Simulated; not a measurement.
**BeMe(SeMe) (C2H6BeSe): single points with varied inputs**

How do the results and run time of BeMe(SeMe) (C2H6BeSe) respond when the settings are drawn wide?

The runs use an electronic-structure code, Gaussian basis; the settings change from run to run.

## 1. The geometry

The geometry comes from an earlier relaxation with r2SCAN-D4/def2-SVP; it is a stationary point, not always the lowest conformer.

10 atoms, charge 0, spin multiplicity 1.

Atoms are counted from 1 here; the program's logs count them from 0.

Bond lengths: Be1–C2 1.676 Å, Be1–Se6 2.040 Å, C2–H3 1.105 Å, C2–H4 1.105 Å, C2–H5 1.106 Å, Se6–C7 1.982 Å, C7–H8 1.097 Å, C7–H9 1.097 Å, C7–H10 1.097 Å. Angles: C2–Be1–Se6 179.6°, Be1–C2–H3 112.9°, Be1–C2–H4 112.7°, Be1–C2–H5 111.6°, H3–C2–H4 106.7°, H3–C2–H5 106.3°, H4–C2–H5 106.1°, Be1–Se6–C7 97.4°, Se6–C7–H8 110.8°, Se6–C7–H9 106.0°, Se6–C7–H10 111.1°, H8–C7–H9 109.2°, H8–C7–H10 110.6°, H9–C7–H10 109.1°.

## 2. BLYP/6-31G

Set apart from the defaults: atoms shaken by 0.03 Å, D3(BJ) dispersion.

Input file in.yaml:

```yaml
crystal:
  periodic: [false, false, false]
  atoms:
    - {symbol: Be, position_ang: [0.242279, -0.870639, 0.301577]}
    - {symbol: C, position_ang: [0.388167, -0.804506, 2.057470]}
    - {symbol: H, position_ang: [-0.688886, -0.769936, 2.474640]}
    - {symbol: H, position_ang: [0.889463, -0.005960, 2.461009]}
    - {symbol: H, position_ang: [0.815959, -1.703234, 2.417615]}
    - {symbol: Se, position_ang: [0.161933, -0.890066, -1.702459]}
    - {symbol: C, position_ang: [-0.374476, 0.996546, -1.903550]}
    - {symbol: H, position_ang: [-1.373311, 1.167514, -1.538196]}
    - {symbol: H, position_ang: [-0.351345, 1.178146, -3.034523]}
    - {symbol: H, position_ang: [0.316271, 1.713735, -1.449172]}
basis:
  gaussian: {orbitals: 6-31G}
hamiltonian: {xc: {name: BLYP}, dispersion: d3bj}
scf: {omitted_lower_state_checks: [starts]}
```

Launch:

```console
$ dft run in.yaml --threads 4 --pin off --events-out ev --progress --plain --max-ram 3916MiB
```

Output:

```text
Functional definition: BLYP
  name "BLYP"
  cite "Becke, Phys. Rev. A 38, 3098 (1988) doi:10.1103/PhysRevA.38.3098"
  cite "Lee, Yang & Parr, Phys. Rev. B 37, 785 (1988) doi:10.1103/PhysRevB.37.785"
  parameter beta = 0.0042
  parameter a = 0.04918
  parameter b = 0.132
  parameter c = 0.2533
  parameter d = 0.349
  exchange = b88_x(beta = beta)
  correlation = lyp_c(a = a, b = b, c = c, d = d)
these checks for a lower state are left out or cut short: starts
822 factors; integrals over basis functions are off by at most 2.2e-4 eV
mean field evaluation 1: about -67900.7186 eV, gradient 6.8e1 eV
mean field evaluation 2: about -67881.1710 eV, gradient 9.8e1 eV
mean field evaluation 4: about -67912.2300 eV, gradient 7.4e0 eV
mean field evaluation 8: about -67912.3699 eV, gradient 1.4e-1 eV
mean field -67912.36999019 eV, -2495.7335644819 hartree, gradient 2.0e-5 eV, S^2 0.000000; 0 other end points of the search recorded, 0 dependent functions left out
reference -67912.37028934 eV, -2495.7335754754 hartree; 28, 28 occupied and 40, 40 virtual orbitals, 822 factors
Total energy: -67912.77364450 eV, -2495.7483985042 hartree
Checks for a lower state left out: starts
```

Wall time 0.85 s (4 threads of AMD EPYC 7R43, shared host).

## 3. CCSD(T)/6-31G

Set apart from the defaults: multiplicity 3, correlated electrons set to outside_noble_gas.

Input file in.yaml:

```yaml
crystal:
  periodic: [false, false, false]
  atoms:
    - {symbol: Be, position_ang: [0.263305, -0.846462, 0.348742]}
    - {symbol: C, position_ang: [0.320509, -0.834490, 2.023253]}
    - {symbol: H, position_ang: [-0.678008, -0.739083, 2.486999]}
    - {symbol: H, position_ang: [0.937469, -0.009015, 2.422805]}
    - {symbol: H, position_ang: [0.759966, -1.767411, 2.423148]}
    - {symbol: Se, position_ang: [0.204430, -0.867631, -1.690250]}
    - {symbol: C, position_ang: [-0.373714, 1.011097, -1.947895]}
    - {symbol: H, position_ang: [-1.384627, 1.165123, -1.550616]}
    - {symbol: H, position_ang: [-0.382811, 1.178165, -3.032471]}
    - {symbol: H, position_ang: [0.333471, 1.709696, -1.483716]}
basis:
  gaussian: {orbitals: 6-31G}
magnetization: {spin_polarized: true, initial_magnetization: 2}
hamiltonian: {xc: {name: HF}}
correlation: {method: ccsd_t, electrons: outside_noble_gas}
scf: {omitted_lower_state_checks: [starts]}
```

Same command.

Output:

```text
Functional definition: HF
  name "HF"
  cite "Fock, Z. Phys. 61, 126 (1930) doi:10.1007/BF01340294"
  parent pbe
  exchange = exact_x
  correlation = 0
these checks for a lower state are left out or cut short: starts
822 factors; integrals over basis functions are off by at most 2.3e-4 eV
mean field evaluation 1: about -67840.6999 eV, gradient 1.9e1 eV
mean field evaluation 2: about -67840.9021 eV, gradient 1.9e1 eV
mean field evaluation 4: about -67843.2623 eV, gradient 2.2e0 eV
mean field evaluation 8: about -67843.3507 eV, gradient 4.6e-1 eV
mean field evaluation 16: about -67843.3684 eV, gradient 4.9e-5 eV
mean field evaluation 32: about -67836.8868 eV, gradient 2.0e1 eV
mean field evaluation 64: about -67842.0503 eV, gradient 2.0e-1 eV
mean field evaluation 96: about -67841.7889 eV, gradient 5.6e-1 eV
mean field -67843.36837805 eV, -2493.1978020067 hartree, gradient 2.8e-6 eV, S^2 2.019125; 2 other end points of the search recorded, 0 dependent functions left out
determinant -67843.36837805 eV, -2493.1978020067 hartree, with singles and doubles -67851.41536664 eV, -2493.4935233829 hartree
determinant -67842.41041877 eV, -2493.1625976524 hartree, with singles and doubles -67850.36110972 eV, -2493.4547801557 hartree
determinant -67842.05497015 eV, -2493.1495351566 hartree, with singles and doubles -67850.17487605 eV, -2493.4479361946 hartree
17 core orbitals not correlated: weight in the atoms' cores, before any rotation towards them, 0.999 or more for the frozen orbitals, at most 0.000 for the correlated occupied ones
reference -67843.36837805 eV, -2493.1978020067 hartree; 12, 10 occupied and 39, 41 virtual orbitals, 822 factors
second order -6.86438378 eV of doubles, -0.00000000 eV of singles
cycle   1  -8.04706370 eV  change   -7.5e-5 eV  update   1.7e-3
cycle   2  -8.04678573 eV  change    2.8e-4 eV  update   1.2e-3
cycle   3  -8.04648899 eV  change    3.0e-4 eV  update   6.2e-4
cycle   4  -8.04642536 eV  change    6.4e-5 eV  update   3.1e-4
cycle   5  -8.04683238 eV  change   -4.1e-4 eV  update   1.1e-4
cycle   6  -8.04701183 eV  change   -1.8e-4 eV  update   5.8e-5
cycle   7  -8.04696488 eV  change    4.7e-5 eV  update   3.4e-5
cycle   8  -8.04692839 eV  change    3.6e-5 eV  update   1.6e-5
cycle   9  -8.04692467 eV  change    3.7e-6 eV  update   6.2e-6
perturbative correction -0.19600542 eV, -0.0072030663 hartree
Total energy: -67851.61130814 eV, -2493.5007241002 hartree
Checks for a lower state left out: starts
```

Run time: 6.5 s. Hardware: 4 threads of AMD EPYC 7R43, shared host.

⟨S²⟩ 2.019, T1 0.018.

## 4. rPW86-PBE/def2-mTZVP

Set apart from the defaults: coordinates scaled by 1.25, a grid of angular degree 11, a point charge of 1.00 e beside it, rVV10 dispersion, high accuracy.

Input file in.yaml:

```yaml
crystal:
  periodic: [false, false, false]
  atoms:
    - {symbol: Be, position_ang: [0.329132, -1.058078, 0.435927]}
    - {symbol: C, position_ang: [0.400636, -1.043113, 2.529066]}
    - {symbol: H, position_ang: [-0.847510, -0.923854, 3.108749]}
    - {symbol: H, position_ang: [1.171836, -0.011269, 3.028507]}
    - {symbol: H, position_ang: [0.949957, -2.209264, 3.028935]}
    - {symbol: Se, position_ang: [0.255537, -1.084539, -2.112813]}
    - {symbol: C, position_ang: [-0.467142, 1.263872, -2.434868]}
    - {symbol: H, position_ang: [-1.730784, 1.456404, -1.938270]}
    - {symbol: H, position_ang: [-0.478514, 1.472707, -3.790588]}
    - {symbol: H, position_ang: [0.416839, 2.137121, -1.854645]}
basis:
  gaussian: {orbitals: def2-mTZVP, final_grid: {core_spheres: 5, valence_spheres: 4, degree: 11}, point_charges: [{charge: 1.00, position_ang: [4.414, -0.990, 0.084]}]}
hamiltonian: {xc: {name: rPW86-PBE}, dispersion: rvv10}
accuracy: high
scf: {omitted_lower_state_checks: [starts]}
output: {forces: true}
```

Same command.

Output:

```text
Functional definition: rPW86-PBE+rVV10
  name "rPW86-PBE+rVV10"
  cite "Murray, Lee & Langreth, J. Chem. Theory Comput. 5, 2754 (2009) doi:10.1021/ct900365q"
  cite "Perdew, Burke & Ernzerhof, Phys. Rev. Lett. 77, 3865 (1996) doi:10.1103/PhysRevLett.77.3865"
  cite "Vydrov & Van Voorhis, J. Chem. Phys. 133, 244103 (2010) doi:10.1063/1.3521275"
  cite "Sabatini, Gorni & de Gironcoli, Phys. Rev. B 87, 041108(R) (2013) doi:10.1103/PhysRevB.87.041108"
  parent "pbe"
  exchange = rpw86_x
  correlation = pbe_c + rvv10(6.3, 0.0093)
these checks for a lower state are left out or cut short: starts
2139 factors; integrals over basis functions are off by at most 5.0e-8 eV
mean field evaluation 1: about -67927.3943 eV, gradient 7.2e1 eV
mean field evaluation 2: about -67877.7394 eV, gradient 1.2e2 eV
mean field evaluation 4: about -67937.7162 eV, gradient 3.0e1 eV
mean field evaluation 8: about -67940.6870 eV, gradient 5.4e-1 eV
mean field evaluation 16: about -67940.6662 eV, gradient 7.7e-4 eV
mean field -67940.66620196 eV, -2496.7734310845 hartree, gradient 2.1e-8 eV, S^2 0.000000; 0 other end points of the search recorded, 0 dependent functions left out
the calculation of the forces begins
reference -67940.66622877 eV, -2496.7734320696 hartree; 28, 28 occupied and 75, 75 virtual orbitals, 2139 factors
Total energy: -67940.66622877 eV, -2496.7734320696 hartree
Atom 0 at     0.329132    -1.058078     0.435927 Å, force    -0.311543     0.106466     0.549073 eV/Å
Atom 1 at     0.400636    -1.043113     2.529066 Å, force     0.289874    -0.122944     1.694538 eV/Å
Atom 2 at    -0.847510    -0.923854     3.108749 Å, force     3.849835    -0.368151    -1.826103 eV/Å
Atom 3 at     1.171836    -0.011269     3.028507 Å, force    -2.356221    -3.048572    -1.437748 eV/Å
Atom 4 at     0.949957    -2.209264     3.028935 Å, force    -1.668971     3.497825    -1.440083 eV/Å
Atom 5 at     0.255537    -1.084539    -2.112813 Å, force    -0.449424     2.297947     2.083659 eV/Å
Atom 6 at    -0.467142     1.263872    -2.434868 Å, force    -0.575312     2.086500    -0.509229 eV/Å
Atom 7 at    -1.730784     1.456404    -1.938270 Å, force     3.986934    -0.770301    -1.524785 eV/Å
Atom 8 at    -0.478514     1.472707    -3.790588 Å, force     0.101622    -0.853280     4.250347 eV/Å
Atom 9 at     0.416839     2.137121    -1.854645 Å, force    -2.716118    -2.830728    -1.757978 eV/Å
Dipole moment:    -0.535649     0.327853     0.009329 e Å
Checks for a lower state left out: starts
```

Run time: 15 s. Hardware: 4 threads of AMD EPYC 7R43, shared host.

Largest force 4.338 eV/Å, dipole 3.02 D.

## 5. PBE0/aug-cc-pVDZ

This run has the search for lower states set to off.

Input file in.yaml:

```yaml
crystal:
  periodic: [false, false, false]
  atoms:
    - {symbol: Be, position_ang: [0.263305, -0.846462, 0.348742]}
    - {symbol: C, position_ang: [0.320509, -0.834490, 2.023253]}
    - {symbol: H, position_ang: [-0.678008, -0.739083, 2.486999]}
    - {symbol: H, position_ang: [0.937469, -0.009015, 2.422805]}
    - {symbol: H, position_ang: [0.759966, -1.767411, 2.423148]}
    - {symbol: Se, position_ang: [0.204430, -0.867631, -1.690250]}
    - {symbol: C, position_ang: [-0.373714, 1.011097, -1.947895]}
    - {symbol: H, position_ang: [-1.384627, 1.165123, -1.550616]}
    - {symbol: H, position_ang: [-0.382811, 1.178165, -3.032471]}
    - {symbol: H, position_ang: [0.333471, 1.709696, -1.483716]}
basis:
  gaussian: {orbitals: aug-cc-pVDZ}
hamiltonian: {xc: {name: PBE0}}
scf: {lower_state_search: off}
output: {forces: true}
```

Same command.

Output:

```text
Functional definition: PBE0
  name "PBE0"
  cite "Adamo & Barone, J. Chem. Phys. 110, 6158 (1999) doi:10.1063/1.478522"
  cite "Perdew, Burke & Ernzerhof, Phys. Rev. Lett. 77, 3865 (1996) doi:10.1103/PhysRevLett.77.3865"
  parent pbe
  parameter a = 0.25
  parameter kappa = 0.804
  parameter beta = 0.06672455060314922
  exchange = (1 - a)*pbe_x(kappa = kappa, mu = beta*pi^2/3) + a*exact_x
  correlation = pbe_c(beta = beta)
these checks for a lower state are left out or cut short: stability, starts, cluster_reference, orbital_swaps, neighbouring_geometries, increment
1597 factors; integrals over basis functions are off by at most 1.1e-3 eV
mean field evaluation 1: about -67901.6285 eV, gradient 6.6e1 eV
mean field evaluation 2: about -67895.3946 eV, gradient 7.6e1 eV
mean field evaluation 4: about -67912.2069 eV, gradient 3.9e0 eV
mean field evaluation 8: about -67912.2658 eV, gradient 3.5e-2 eV
mean field evaluation 16: about -67912.2658 eV, gradient 8.7e-6 eV
mean field -67912.26583935 eV, -2495.7297370091 hartree, gradient 1.0e-6 eV, S^2 0.000000; 0 other end points of the search recorded, 0 dependent functions left out
the calculation of the forces begins
reference -67912.26589746 eV, -2495.7297391445 hartree; 28, 28 occupied and 131, 131 virtual orbitals, 1597 factors
Total energy: -67912.26589746 eV, -2495.7297391445 hartree
Atom 0 at     0.263305    -0.846462     0.348742 Å, force    -0.001910     0.008305     0.012520 eV/Å
Atom 1 at     0.320509    -0.834490     2.023253 Å, force     0.012557    -0.017344     0.151243 eV/Å
Atom 2 at    -0.678008    -0.739083     2.486999 Å, force     0.075349    -0.002384    -0.077057 eV/Å
Atom 3 at     0.937469    -0.009015     2.422805 Å, force    -0.052409    -0.058297    -0.072333 eV/Å
Atom 4 at     0.759966    -1.767411     2.423148 Å, force    -0.034989     0.066974    -0.067416 eV/Å
Atom 5 at     0.204430    -0.867631    -1.690250 Å, force    -0.025401     0.096771     0.057014 eV/Å
Atom 6 at    -0.373714     1.011097    -1.947895 Å, force    -0.009134     0.023669    -0.020411 eV/Å
Atom 7 at    -1.384627     1.165123    -1.550616 Å, force     0.088768    -0.028306    -0.031726 eV/Å
Atom 8 at    -0.382811     1.178165    -3.032471 Å, force    -0.000711    -0.012888     0.085591 eV/Å
Atom 9 at     0.333471     1.709696    -1.483716 Å, force    -0.052119    -0.076500    -0.037426 eV/Å
Dipole moment:    -0.078686     0.270196     0.109474 e Å
Checks for a lower state left out: stability, starts, cluster_reference, orbital_swaps, neighbouring_geometries, increment
```

Run time: 4 s. Hardware: 4 threads of AMD EPYC 7R43, shared host.

Largest force 0.153 eV/Å, dipole 1.45 D.

## 6. All runs side by side

| level | charge | multiplicity | geometry | functions | energy (eV) | time |
| --- | --- | --- | --- | --- | --- | --- |
| BLYP/6-31G | 0 | 1 | shaken | 68 | -67912.774 | 0.85 s |
| CCSD(T)/6-31G | 0 | 3 | relaxed | 68 | -67851.611 | 6.5 s |
| rPW86-PBE/def2-mTZVP | 0 | 1 | scaled, point charge | 103 | -67940.666 | 15 s |
| PBE0/aug-cc-pVDZ | 0 | 1 | relaxed | 159 | -67912.266 | 4 s |

## 7. Summary of results

| quantity | value |
| --- | --- |
| runs | 4 |
| quickest | BLYP/6-31G, 0.85 s |
| slowest | rPW86-PBE/def2-mTZVP, 15 s |

What this shows: The runs differ in state or geometry as well as level, so their energies can't be set against each other. Run time spans a factor of 18, from BLYP/6-31G to rPW86-PBE/def2-mTZVP. The jobs differ in tasks and options as well as level. At the r2SCAN-D4/def2-SVP geometry and in the same state, runs without warnings or point charges leave forces up to 0.15 eV/Å (PBE0/aug-cc-pVDZ).
